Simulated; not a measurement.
# Cu: the cost of one run

Method: DFT PBE, scalar-relativistic, plane waves, PAW.

3 further runs of the same task are left out: 1 that didn't finish, 2 set aside as unsound or not needed.

**1. The system as given**

It takes space group Im-3m (No. 229, cubic). Conventional cell: a = 3.303 Å, b = 3.303 Å, c = 3.303 Å, α = 90.00°, β = 90.00°, γ = 90.00°. Around Ag (site symmetry m-3m) lie 8 Ag at 2.86 Å.

Structure file:

```
CELL_PARAMETERS angstrom
-1.65160 1.65160 1.65160
1.65160 -1.65160 1.65160
1.65160 1.65160 -1.65160
ATOMIC_POSITIONS crystal
Ag 0.00000 0.00000 0.00000
```

It goes back to an entry of the Materials Project, which need not be the stable form.

It is the result of an earlier relaxation at this level (volume 18.02 Å³/atom; gap on the mesh: none (metal)).

**2. The substitution Ag → Cu**

The start of Cu: fractional positions of relaxed Ag, cell scaled by 0.938, a guess from tabulated radii.

**3. Quick check of gap, pressure and forces (Cu)**

input.yaml reads:

```yaml
crystal:
  lattice:
    - [-1.5497628767, 1.5497628767, 1.5497628767]
    - [1.5497628767, -1.5497628767, 1.5497628767]
    - [1.5497628767, 1.5497628767, -1.5497628767]
  atoms:
    - { symbol: Cu, position: [0.0, 0.0, 0.0] }
basis:
  ecutwfc: 420
kpoints:
  mp_grid: { grid: [8, 8, 8] }
hamiltonian:
  xc: pbe
scf:
  occupations: { method: gaussian, width: 0.1 }
output:
  forces: true
  stress: true
  eigenvalues: true
```

Launch:

```sh
$ dft run input.yaml --threads 1 --pin off --max-ram 2560MiB --backend cpu --events-out ev --progress --plain --runs-dir out
```

What time and memory should one allow on 1 thread of AMD EPYC 7R43 (Zen 3), shared host?

About 1.1 s, with a peak of 0.31 GiB.
